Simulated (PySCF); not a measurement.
**From one method to the next for FrH**

What do other methods print for FrH?

Method: each script names its method and basis; program: PySCF 2.14.0.

5 further runs of the same task are left out: 2 for a known fault of the program, 3 that didn't finish.

### 1 Where the work starts

FrH: 2 atoms, charge 0, spin multiplicity 1.

Bond lengths: Fr1–H2 2.272 Å.

### 2 The base run

File input.py:

```python
from pyscf import gto, dft
from pyscf.geomopt.geometric_solver import optimize

mol = gto.M(
    atom='Fr 0 0 0; H 0 0 2.272',
    basis='crenbl',
    ecp={'Fr': 'crenbl'},
    charge=0,
    spin=0,
    verbose=4,
)
mf = dft.RKS(mol, xc='wb97x')
mf.kernel()
g = mf.nuc_grad_method()
g.grid_response = True
mol_eq = optimize(g.as_scanner(), maxsteps=30)
print('optimised geometry (angstrom)')
print(mol_eq.tostring('raw'))
print('orbital energies (hartree):', mf.mo_energy[..., max(0, mol.nelec[1]-3):mol.nelec[0]+3].round(4))
```

Launch:

```console
> OMP_NUM_THREADS=1 python input.py
```

The log of the run:

```text
[lines on the frontier levels of each cycle are left out]
PySCF version 2.14.0

[INPUT] verbose = 4
[INPUT] num. atoms = 2
[INPUT] num. electrons = 10
[INPUT] charge = 0
[INPUT] spin (= nelec alpha-beta = 2S) = 0
[INPUT] symmetry False subgroup None
[INPUT] Mole.unit = angstrom
[INPUT] Symbol           X                Y                Z      unit          X                Y                Z       unit  Magmom
[INPUT]  1 Fr     0.000000000000   0.000000000000   0.000000000000 AA    0.000000000000   0.000000000000   0.000000000000 Bohr   0.0
[INPUT]  2 H      0.000000000000   0.000000000000   2.272000000000 AA    0.000000000000   0.000000000000   4.293457755012 Bohr   0.0

nuclear repulsion = 2.09621254325704
number of shells = 18
number of NR pGTOs = 44
number of NR cGTOs = 44
basis = crenbl
ecp = {'Fr': 'crenbl'}

******** <class 'pyscf.dft.rks.RKS'> ********
method = RKS
initial guess = minao
damping factor = 0
level_shift factor = 0
DIIS = <class 'pyscf.scf.diis.CDIIS'>
diis_start_cycle = 1
diis_space = 8
diis_damp = 0
SCF conv_tol = 1e-09
SCF conv_tol_grad = None
SCF max_cycles = 50
direct_scf = True
direct_scf_tol = 1e-13
XC library pyscf.dft.libxc version 7.0.0
    S. Lehtola, C. Steigemann, M. J.T. Oliveira, and M. A.L. Marques.,  SoftwareX 7, 1–5 (2018)
XC functionals = wb97x
    J.-D. Chai and M. Head-Gordon.,  J. Chem. Phys. 128, 084106 (2008)
radial grids:
    Treutler-Ahlrichs [JCP 102, 346 (1995); DOI:10.1063/1.469408] (M4) radial grids

becke partition: Becke, JCP 88, 2547 (1988); DOI:10.1063/1.454033
pruning grids: <function nwchem_prune>
grids dens level: 3
symmetrized grids: False
atomic radii adjust function: <function treutler_atomic_radii_adjust>
small_rho_cutoff = 0
Set gradient conv threshold to 3.16228e-05
Initial guess from minao.
tot grids = 36048
init E= -11.7014247842907
cycle= 1 E= -19.7223952262445  delta_E= -8.02  |g|= 0.456  |ddm|= 47.3
cycle= 2 E= -19.7611771228673  delta_E= -0.0388  |g|= 0.103  |ddm|= 5.66
cycle= 3 E= -19.7644109727871  delta_E= -0.00323  |g|= 0.0395  |ddm|= 1.17
cycle= 4 E= -19.7649508869688  delta_E= -0.00054  |g|= 0.00355  |ddm|= 0.194
cycle= 5 E= -19.7649774850906  delta_E= -2.66e-05  |g|= 0.00146  |ddm|= 0.0533
cycle= 6 E= -19.7649845624115  delta_E= -7.08e-06  |g|= 0.000385  |ddm|= 0.0235
cycle= 7 E= -19.7649849752553  delta_E= -4.13e-07  |g|= 5.35e-05  |ddm|= 0.0111
cycle= 8 E= -19.7649849810774  delta_E= -5.82e-09  |g|= 1.49e-05  |ddm|= 0.00227
cycle= 9 E= -19.7649849816327  delta_E= -5.55e-10  |g|= 3.88e-06  |ddm|= 0.000272
Extra cycle  E= -19.7649849816598  delta_E= -2.71e-11  |g|= 1.87e-06  |ddm|= 4.94e-05
converged SCF energy = -19.7649849816598
Create scanner for <class 'pyscf.grad.rks.Gradients'>
Create scanner for <class 'pyscf.dft.rks.RKS'>
input.py

Current date and time:

#|     Arguments passed to driver run_optimizer():      |#
logIni                    <dir>
maxiter                   30
----------------------------------------------------------
Custom engine selected.
Bonds will be generated from interatomic distances less than 1.20 times sum of covalent radii
6 internal coordinates being used (instead of 6 Cartesians)
Internal coordinate system (atoms numbered from 1):
Distance 1-2
Translation-X 1-2
Translation-Y 1-2
Translation-Z 1-2
Rotation-A 1-2
Rotation-B 1-2
Rotation-C 1-2
> ===== Optimization Info: ====
> Job type: Energy minimization
> Maximum number of optimization cycles: 30
> Initial / maximum trust radius (Angstrom): 0.100 / 0.300
> Convergence Criteria:
> Will converge when all 5 criteria are reached:
>  |Delta-E| < 1.00e-06
>  RMS-Grad  < 3.00e-04
>  Max-Grad  < 4.50e-04
>  RMS-Disp  < 1.20e-03
>  Max-Disp  < 1.80e-03
> === End Optimization Info ===

Geometry optimization cycle 1
Cartesian coordinates (Angstrom)
 Atom        New coordinates             dX        dY        dZ
  Fr   0.000000   0.000000   0.000000    0.000000  0.000000  0.000000
   H   0.000000   0.000000   2.272000    0.000000  0.000000  0.000000

WARN: Mole.unit (angstrom) is changed to Bohr

New geometry
   1 Fr     0.000000000000   0.000000000000   0.000000000000 AA    0.000000000000   0.000000000000   0.000000000000 Bohr
   2 H      0.000000000000   0.000000000000   2.272000000000 AA    0.000000000000   0.000000000000   4.293457755012 Bohr

******** <class 'pyscf.scf.hf.RKS_Scanner'> ********
method = RKS_Scanner
initial guess = minao
damping factor = 0
level_shift factor = 0
DIIS = <class 'pyscf.scf.diis.CDIIS'>
diis_start_cycle = 1
diis_space = 8
diis_damp = 0
SCF conv_tol = 1e-09
SCF conv_tol_grad = None
SCF max_cycles = 50
direct_scf = True
direct_scf_tol = 1e-13
XC library pyscf.dft.libxc version 7.0.0
    S. Lehtola, C. Steigemann, M. J.T. Oliveira, and M. A.L. Marques.,  SoftwareX 7, 1–5 (2018)
XC functionals = wb97x
    J.-D. Chai and M. Head-Gordon.,  J. Chem. Phys. 128, 084106 (2008)
radial grids:
    Treutler-Ahlrichs [JCP 102, 346 (1995); DOI:10.1063/1.469408] (M4) radial grids

becke partition: Becke, JCP 88, 2547 (1988); DOI:10.1063/1.454033
pruning grids: <function nwchem_prune>
grids dens level: 3
symmetrized grids: False
atomic radii adjust function: <function treutler_atomic_radii_adjust>
small_rho_cutoff = 0
Set gradient conv threshold to 3.16228e-05
tot grids = 36048
init E= -19.7649849816598
cycle= 1 E= -19.764984981667  delta_E= -7.27e-12  |g|= 9.69e-07  |ddm|= 1.31e-05
Extra cycle  E= -19.7649849816689  delta_E= -1.86e-12  |g|= 5.04e-07  |ddm|= 6.41e-06
converged SCF energy = -19.7649849816689

******** <class 'pyscf.grad.rhf.Gradients_Scanner'> for <class 'pyscf.scf.hf.RKS_Scanner'> ********
unit = Eh/Bohr
grid_response = True
--------------- RKS_Scanner gradients ---------------
         x                y                z
0 Fr    -0.0000000000    -0.0000000000     0.0297307978
1 H     0.0000000000     0.0000000000    -0.0297307978
----------------------------------------------
cycle 1: E = -19.7649849817  dE = -19.765  norm(grad) = 0.0420457
Step    0 : Gradient = 2.973e-02/2.973e-02 (rms/max) Energy = -19.7649849817
Hessian Eigenvalues: 3.61484e-02 5.00000e-02 5.00000e-02 ... 5.00000e-02 5.00000e-02 5.00000e-02

Geometry optimization cycle 2
Cartesian coordinates (Angstrom)
 Atom        New coordinates             dX        dY        dZ
  Fr   0.000000   0.000000  -0.100000    0.000000  0.000000 -0.100000
   H  -0.000000  -0.000000   2.372000   -0.000000 -0.000000  0.100000
New geometry
   1 Fr     0.000000000000   0.000000000000  -0.100000000003 AA    0.000000000000   0.000000000000  -0.188972612463 Bohr
   2 H     -0.000000000000  -0.000000000000   2.372000000003 AA   -0.000000000000  -0.000000000000   4.482430367474 Bohr

******** <class 'pyscf.scf.hf.RKS_Scanner'> ********
method = RKS_Scanner
initial guess = minao
damping factor = 0
level_shift factor = 0
DIIS = <class 'pyscf.scf.diis.CDIIS'>
diis_start_cycle = 1
diis_space = 8
diis_damp = 0
SCF conv_tol = 1e-09
SCF conv_tol_grad = None
SCF max_cycles = 50
direct_scf = True
direct_scf_tol = 1e-13
XC library pyscf.dft.libxc version 7.0.0
    S. Lehtola, C. Steigemann, M. J.T. Oliveira, and M. A.L. Marques.,  SoftwareX 7, 1–5 (2018)
XC functionals = wb97x
    J.-D. Chai and M. Head-Gordon.,  J. Chem. Phys. 128, 084106 (2008)
radial grids:
    Treutler-Ahlrichs [JCP 102, 346 (1995); DOI:10.1063/1.469408] (M4) radial grids

becke partition: Becke, JCP 88, 2547 (1988); DOI:10.1063/1.454033
pruning grids: <function nwchem_prune>
grids dens level: 3
symmetrized grids: False
atomic radii adjust function: <function treutler_atomic_radii_adjust>
small_rho_cutoff = 0
Set gradient conv threshold to 3.16228e-05
tot grids = 36048
init E= -19.7731200672443
cycle= 1 E= -19.7719006035965  delta_E= 0.00122  |g|= 0.011  |ddm|= 0.373
cycle= 2 E= -19.7719823744432  delta_E= -8.18e-05  |g|= 0.00341  |ddm|= 0.123
cycle= 3 E= -19.7719936166349  delta_E= -1.12e-05  |g|= 0.00135  |ddm|= 0.0386
cycle= 4 E= -19.771997350526  delta_E= -3.73e-06  |g|= 0.000455  |ddm|= 0.0126
cycle= 5 E= -19.7719976880706  delta_E= -3.38e-07  |g|= 0.000111  |ddm|= 0.0033
cycle= 6 E= -19.7719977163272  delta_E= -2.83e-08  |g|= 2.04e-05  |ddm|= 0.00147
cycle= 7 E= -19.7719977175006  delta_E= -1.17e-09  |g|= 5.67e-06  |ddm|= 0.00028
cycle= 8 E= -19.7719977175944  delta_E= -9.37e-11  |g|= 1.24e-06  |ddm|= 9.44e-05
Extra cycle  E= -19.7719977175976  delta_E= -3.26e-12  |g|= 5.7e-07  |ddm|= 2.25e-05
converged SCF energy = -19.7719977175976

******** <class 'pyscf.grad.rhf.Gradients_Scanner'> for <class 'pyscf.scf.hf.RKS_Scanner'> ********
unit = Eh/Bohr
grid_response = True
--------------- RKS_Scanner gradients ---------------
         x                y                z
0 Fr     0.0000000000    -0.0000000000     0.0088938016
1 H    -0.0000000000     0.0000000000    -0.0088938016
----------------------------------------------
cycle 2: E = -19.7719977176  dE = -0.00701274  norm(grad) = 0.0125777
Step    1 : Displace = 1.000e-01/1.000e-01 (rms/max) Trust = 1.000e-01 (=) Grad = 8.894e-03/8.894e-03 (rms/max) E (change) = -19.7719977176 (-7.013e-03) Quality = 0.810
Hessian Eigenvalues: 5.00000e-02 5.00000e-02 5.00000e-02 ... 5.00000e-02 5.00000e-02 5.51323e-02

Geometry optimization cycle 3
Cartesian coordinates (Angstrom)
 Atom        New coordinates             dX        dY        dZ
  Fr  -0.000000   0.000000  -0.142683   -0.000000  0.000000 -0.042683
   H   0.000000  -0.000000   2.414683    0.000000 -0.000000  0.042683
New geometry
   1 Fr    -0.000000000000   0.000000000000  -0.142682743274 AA   -0.000000000000   0.000000000000  -0.269631307489 Bohr
   2 H      0.000000000000  -0.000000000000   2.414682743274 AA    0.000000000000  -0.000000000000   4.563089062500 Bohr

******** <class 'pyscf.scf.hf.RKS_Scanner'> ********
method = RKS_Scanner
initial guess = minao
damping factor = 0
level_shift factor = 0
DIIS = <class 'pyscf.scf.diis.CDIIS'>
diis_start_cycle = 1
diis_space = 8
diis_damp = 0
SCF conv_tol = 1e-09
SCF conv_tol_grad = None
SCF max_cycles = 50
direct_scf = True
direct_scf_tol = 1e-13
XC library pyscf.dft.libxc version 7.0.0
    S. Lehtola, C. Steigemann, M. J.T. Oliveira, and M. A.L. Marques.,  SoftwareX 7, 1–5 (2018)
XC functionals = wb97x
    J.-D. Chai and M. Head-Gordon.,  J. Chem. Phys. 128, 084106 (2008)
radial grids:
    Treutler-Ahlrichs [JCP 102, 346 (1995); DOI:10.1063/1.469408] (M4) radial grids

becke partition: Becke, JCP 88, 2547 (1988); DOI:10.1063/1.454033
pruning grids: <function nwchem_prune>
grids dens level: 3
symmetrized grids: False
atomic radii adjust function: <function treutler_atomic_radii_adjust>
small_rho_cutoff = 0
Set gradient conv threshold to 3.16228e-05
tot grids = 36048
init E= -19.7717613097157
cycle= 1 E= -19.7729433183847  delta_E= -0.00118  |g|= 0.00441  |ddm|= 0.136
cycle= 2 E= -19.7729563154138  delta_E= -1.3e-05  |g|= 0.00175  |ddm|= 0.0382
cycle= 3 E= -19.7729583015187  delta_E= -1.99e-06  |g|= 0.00059  |ddm|= 0.0112
cycle= 4 E= -19.7729589715183  delta_E= -6.7e-07  |g|= 0.000187  |ddm|= 0.00655
cycle= 5 E= -19.7729590480692  delta_E= -7.66e-08  |g|= 3.56e-05  |ddm|= 0.00192
cycle= 6 E= -19.7729590511859  delta_E= -3.12e-09  |g|= 7.45e-06  |ddm|= 0.000443
cycle= 7 E= -19.7729590513552  delta_E= -1.69e-10  |g|= 1.78e-06  |ddm|= 0.000125
Extra cycle  E= -19.7729590513628  delta_E= -7.64e-12  |g|= 8.83e-07  |ddm|= 2.4e-05
converged SCF energy = -19.7729590513628

******** <class 'pyscf.grad.rhf.Gradients_Scanner'> for <class 'pyscf.scf.hf.RKS_Scanner'> ********
unit = Eh/Bohr
grid_response = True
--------------- RKS_Scanner gradients ---------------
         x                y                z
0 Fr    -0.0000000000     0.0000000000     0.0031169475
1 H     0.0000000000    -0.0000000000    -0.0031169475
----------------------------------------------
cycle 3: E = -19.7729590514  dE = -0.000961334  norm(grad) = 0.00440803
Step    2 : Displace = 4.268e-02/4.268e-02 (rms/max) Trust = 1.414e-01 (+) Grad = 3.117e-03/3.117e-03 (rms/max) E (change) = -19.7729590514 (-9.613e-04) Quality = 1.340
Hessian Eigenvalues: 3.58105e-02 5.00000e-02 5.00000e-02 ... 5.00000e-02 5.00000e-02 5.00000e-02

Geometry optimization cycle 4
Cartesian coordinates (Angstrom)
 Atom        New coordinates             dX        dY        dZ
  Fr   0.000000   0.000000  -0.165713    0.000000 -0.000000 -0.023030
   H  -0.000000  -0.000000   2.437713   -0.000000  0.000000  0.023030
New geometry
   1 Fr     0.000000000000   0.000000000000  -0.165712556371 AA    0.000000000000   0.000000000000  -0.313151346942 Bohr
   2 H     -0.000000000000  -0.000000000000   2.437712556370 AA   -0.000000000000  -0.000000000000   4.606609101953 Bohr

******** <class 'pyscf.scf.hf.RKS_Scanner'> ********
method = RKS_Scanner
initial guess = minao
damping factor = 0
level_shift factor = 0
DIIS = <class 'pyscf.scf.diis.CDIIS'>
diis_start_cycle = 1
diis_space = 8
diis_damp = 0
SCF conv_tol = 1e-09
SCF conv_tol_grad = None
SCF max_cycles = 50
direct_scf = True
direct_scf_tol = 1e-13
XC library pyscf.dft.libxc version 7.0.0
    S. Lehtola, C. Steigemann, M. J.T. Oliveira, and M. A.L. Marques.,  SoftwareX 7, 1–5 (2018)
XC functionals = wb97x
    J.-D. Chai and M. Head-Gordon.,  J. Chem. Phys. 128, 084106 (2008)
radial grids:
    Treutler-Ahlrichs [JCP 102, 346 (1995); DOI:10.1063/1.469408] (M4) radial grids

becke partition: Becke, JCP 88, 2547 (1988); DOI:10.1063/1.454033
pruning grids: <function nwchem_prune>
grids dens level: 3
symmetrized grids: False
atomic radii adjust function: <function treutler_atomic_radii_adjust>
small_rho_cutoff = 0
Set gradient conv threshold to 3.16228e-05
tot grids = 36048
init E= -19.7721853613828
cycle= 1 E= -19.7730884671283  delta_E= -0.000903  |g|= 0.0024  |ddm|= 0.0703
cycle= 2 E= -19.7730922766467  delta_E= -3.81e-06  |g|= 0.00102  |ddm|= 0.0194
cycle= 3 E= -19.7730928695886  delta_E= -5.93e-07  |g|= 0.000314  |ddm|= 0.0056
cycle= 4 E= -19.7730930620825  delta_E= -1.92e-07  |g|= 9.46e-05  |ddm|= 0.00407
cycle= 5 E= -19.7730930826567  delta_E= -2.06e-08  |g|= 1.75e-05  |ddm|= 0.00113
cycle= 6 E= -19.7730930834163  delta_E= -7.6e-10  |g|= 3.91e-06  |ddm|= 0.000206
Extra cycle  E= -19.7730930834533  delta_E= -3.7e-11  |g|= 1.93e-06  |ddm|= 4.81e-05
converged SCF energy = -19.7730930834533

******** <class 'pyscf.grad.rhf.Gradients_Scanner'> for <class 'pyscf.scf.hf.RKS_Scanner'> ********
unit = Eh/Bohr
grid_response = True
--------------- RKS_Scanner gradients ---------------
         x                y                z
0 Fr    -0.0000000000    -0.0000000000     0.0002303417
1 H     0.0000000000     0.0000000000    -0.0002303417
----------------------------------------------
cycle 4: E = -19.7730930835  dE = -0.000134032  norm(grad) = 0.000325752
Step    3 : Displace = 2.303e-02/2.303e-02 (rms/max) Trust = 2.000e-01 (+) Grad = 2.303e-04/2.303e-04 (rms/max) E (change) = -19.7730930835 (-1.340e-04) Quality = 0.988
Hessian Eigenvalues: 3.31641e-02 5.00000e-02 5.00000e-02 ... 5.00000e-02 5.00000e-02 5.00000e-02

Geometry optimization cycle 5
Cartesian coordinates (Angstrom)
 Atom        New coordinates             dX        dY        dZ
  Fr   0.000000   0.000000  -0.167550    0.000000  0.000000 -0.001838
   H  -0.000000  -0.000000   2.439550   -0.000000 -0.000000  0.001838
New geometry
   1 Fr     0.000000000000   0.000000000000  -0.167550260532 AA    0.000000000000   0.000000000000  -0.316624104505 Bohr
   2 H     -0.000000000000  -0.000000000000   2.439550260532 AA   -0.000000000000  -0.000000000000   4.610081859517 Bohr

******** <class 'pyscf.scf.hf.RKS_Scanner'> ********
method = RKS_Scanner
initial guess = minao
damping factor = 0
level_shift factor = 0
DIIS = <class 'pyscf.scf.diis.CDIIS'>
diis_start_cycle = 1
diis_space = 8
diis_damp = 0
SCF conv_tol = 1e-09
SCF conv_tol_grad = None
SCF max_cycles = 50
direct_scf = True
direct_scf_tol = 1e-13
XC library pyscf.dft.libxc version 7.0.0
    S. Lehtola, C. Steigemann, M. J.T. Oliveira, and M. A.L. Marques.,  SoftwareX 7, 1–5 (2018)
XC functionals = wb97x
    J.-D. Chai and M. Head-Gordon.,  J. Chem. Phys. 128, 084106 (2008)
radial grids:
    Treutler-Ahlrichs [JCP 102, 346 (1995); DOI:10.1063/1.469408] (M4) radial grids

becke partition: Becke, JCP 88, 2547 (1988); DOI:10.1063/1.454033
pruning grids: <function nwchem_prune>
grids dens level: 3
symmetrized grids: False
atomic radii adjust function: <function treutler_atomic_radii_adjust>
small_rho_cutoff = 0
Set gradient conv threshold to 3.16228e-05
tot grids = 36048
init E= -19.7730085248214
cycle= 1 E= -19.7730935116337  delta_E= -8.5e-05  |g|= 0.000193  |ddm|= 0.00552
cycle= 2 E= -19.7730935361094  delta_E= -2.45e-08  |g|= 8.38e-05  |ddm|= 0.00154
cycle= 3 E= -19.7730935399774  delta_E= -3.87e-09  |g|= 2.51e-05  |ddm|= 0.000434
cycle= 4 E= -19.773093541218  delta_E= -1.24e-09  |g|= 7.38e-06  |ddm|= 0.00034
cycle= 5 E= -19.773093541346  delta_E= -1.28e-10  |g|= 1.37e-06  |ddm|= 9.11e-05
Extra cycle  E= -19.7730935413497  delta_E= -3.8e-12  |g|= 6.43e-07  |ddm|= 1.15e-05
converged SCF energy = -19.7730935413497

******** <class 'pyscf.grad.rhf.Gradients_Scanner'> for <class 'pyscf.scf.hf.RKS_Scanner'> ********
unit = Eh/Bohr
grid_response = True
--------------- RKS_Scanner gradients ---------------
         x                y                z
0 Fr     0.0000000000     0.0000000000    -0.0000124220
1 H    -0.0000000000    -0.0000000000     0.0000124220
----------------------------------------------
cycle 5: E = -19.7730935413  dE = -4.57896e-07  norm(grad) = 1.75674e-05
Step    4 : Displace = 1.838e-03/1.838e-03 (rms/max) Trust = 2.828e-01 (+) Grad = 1.242e-05/1.242e-05 (rms/max) E (change) = -19.7730935413 (-4.579e-07) Quality = 0.572
Hessian Eigenvalues: 3.49526e-02 5.00000e-02 5.00000e-02 ... 5.00000e-02 5.00000e-02 5.00000e-02

Geometry optimization cycle 6
Cartesian coordinates (Angstrom)
 Atom        New coordinates             dX        dY        dZ
  Fr   0.000000   0.000000  -0.167456   -0.000000 -0.000000  0.000094
   H  -0.000000  -0.000000   2.439456    0.000000  0.000000 -0.000094
New geometry
   1 Fr     0.000000000000   0.000000000000  -0.167456226849 AA    0.000000000000   0.000000000000  -0.316446406597 Bohr
   2 H     -0.000000000000  -0.000000000000   2.439456226849 AA   -0.000000000000  -0.000000000000   4.609904161610 Bohr

******** <class 'pyscf.scf.hf.RKS_Scanner'> ********
method = RKS_Scanner
initial guess = minao
damping factor = 0
level_shift factor = 0
DIIS = <class 'pyscf.scf.diis.CDIIS'>
diis_start_cycle = 1
diis_space = 8
diis_damp = 0
SCF conv_tol = 1e-09
SCF conv_tol_grad = None
SCF max_cycles = 50
direct_scf = True
direct_scf_tol = 1e-13
XC library pyscf.dft.libxc version 7.0.0
    S. Lehtola, C. Steigemann, M. J.T. Oliveira, and M. A.L. Marques.,  SoftwareX 7, 1–5 (2018)
XC functionals = wb97x
    J.-D. Chai and M. Head-Gordon.,  J. Chem. Phys. 128, 084106 (2008)
radial grids:
    Treutler-Ahlrichs [JCP 102, 346 (1995); DOI:10.1063/1.469408] (M4) radial grids

becke partition: Becke, JCP 88, 2547 (1988); DOI:10.1063/1.454033
pruning grids: <function nwchem_prune>
grids dens level: 3
symmetrized grids: False
atomic radii adjust function: <function treutler_atomic_radii_adjust>
small_rho_cutoff = 0
Set gradient conv threshold to 3.16228e-05
tot grids = 36048
init E= -19.7730979550398
cycle= 1 E= -19.773093552856  delta_E= 4.4e-06  |g|= 9.79e-06  |ddm|= 0.000286
cycle= 2 E= -19.7730935529165  delta_E= -6.05e-11  |g|= 4.21e-06  |ddm|= 7.82e-05
Extra cycle  E= -19.7730935529263  delta_E= -9.78e-12  |g|= 1.78e-06  |ddm|= 3e-05
converged SCF energy = -19.7730935529263

******** <class 'pyscf.grad.rhf.Gradients_Scanner'> for <class 'pyscf.scf.hf.RKS_Scanner'> ********
unit = Eh/Bohr
grid_response = True
--------------- RKS_Scanner gradients ---------------
         x                y                z
0 Fr     0.0000000000     0.0000000000     0.0000001122
1 H    -0.0000000000    -0.0000000000    -0.0000001122
----------------------------------------------
cycle 6: E = -19.7730935529  dE = -1.15765e-08  norm(grad) = 1.58729e-07
Step    5 : Displace = 9.403e-05/9.403e-05 (rms/max) Trust = 2.828e-01 (=) Grad = 1.122e-07/1.122e-07 (rms/max) E (change) = -19.7730935529 (-1.158e-08) Quality = 5.245
Hessian Eigenvalues: 3.49526e-02 5.00000e-02 5.00000e-02 ... 5.00000e-02 5.00000e-02 5.00000e-02
Converged! =D

    #| If this code has benefited your research, please support us by citing: |#
    #| Wang, L.-P.; Song, C.C. (2016) "Geometry optimization made simple with |#
    #| translation and rotation coordinates", J. Chem, Phys. 144, 214108.     |#
    #|                                     |#
optimised geometry (angstrom)
Fr          0.00000000        0.00000000       -0.16745623
H          -0.00000000       -0.00000000        2.43945623
orbital energies (hartree): [-0.5816 -0.5815 -0.2254  0.02    0.0458  0.0458]
```

Wall time 8.6 s (1 thread of Intel Xeon Platinum 8488C, shared host); peak memory 0.29 GiB.


Along the way:

| step | energy from step 1 (hartree) |
| --- | --- |
| 1 | 0.000000 |
| 2 | -0.007013 |
| 3 | -0.007974 |
| 4 | -0.008108 |
| 5 | -0.008109 |
| 6 | -0.008109 |

The bond:

| bond | before (Å) | after (Å) | change (Å) |
| --- | --- | --- | --- |
| Fr1–H2 | 2.272 | 2.607 | +0.335 |

(Part 1 of 3 ends here.)
